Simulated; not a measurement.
## NaCNO: the effect of exact exchange

NaCNO:

```xyz
4
Lattice="4.3952 -4.7443 0.0000 4.3952 4.7443 0.0000 -4.0968 0.0000 4.4049" Properties=species:S:1:pos:R:3 pbc="T T T"
Na   -1.9060    0.0000    2.5120
O    -0.1623    0.0000    1.1841
N     4.7391    0.0000    3.1716
C     4.6390    0.0000    4.3647
```

The cell comes from a database or a generator and needn't be the stable form of this composition.

Alike in all runs:

- Program: an electronic-structure code
- Task: single point
- Functional: HSE06 form with a typed share of exact exchange
- Potentials or basis: built-in PAW
- Cutoff: 420 eV (not typed: the program's choice for these potentials)
- k mesh: 3 × 3 × 3
- Occupations: fermi-dirac, width 0.05 eV
- Spin: no spin polarisation

| exact exchange | gap on the mesh (eV) | pressure (GPa) | largest force (eV/Å) |
| --- | --- | --- | --- |
| 0.05 | 4.05 | -0.4 | 0.54 |
| 0.1 | 4.30 | -0.6 | 0.84 |
| 0.15 | 4.56 | -0.8 | 1.13 |
| 0.2 | 4.82 | -1.0 | 1.43 |
| 0.25 | 5.08 | -1.2 | 1.72 |
| 0.3 | 5.33 | -1.3 | 2.01 |
| 0.4 | ? | ? | ? |
| 0.5 | 6.38 | -2.1 | 3.14 |

Q: What does the run with exact exchange 0.4 give?

A: gap on the mesh 5.86 eV; pressure -1.7 GPa; largest force 2.58 eV/Å.

Worked out: A straight line through the other rows of the gap on the mesh, of slope 5.18 eV per unit of exact exchange, gives 5.86 eV, against the run's 5.86. A straight line through the other rows of the pressure, of slope -3.73 GPa per unit of exact exchange, gives -1.7 GPa, against the run's -1.7. A straight line through the other rows of the largest force, of slope 5.78 eV/Å per unit of exact exchange, gives 2.58 eV/Å, against the run's 2.58.


A k mesh can miss the band edges.

Cost: 8 timed runs behind this (inputs of 4 atoms) took 26 to 44 s of wall time each (median 33 s), on 2 threads of Intel Xeon 6975P-C (Granite Rapids). Launch command: `dft run input.yaml --threads 2 --pin off --max-ram 5632MiB --backend cpu --events-out ev --progress --plain --runs-dir out`. The hosts were shared, so the times are rough. The program was a development build.
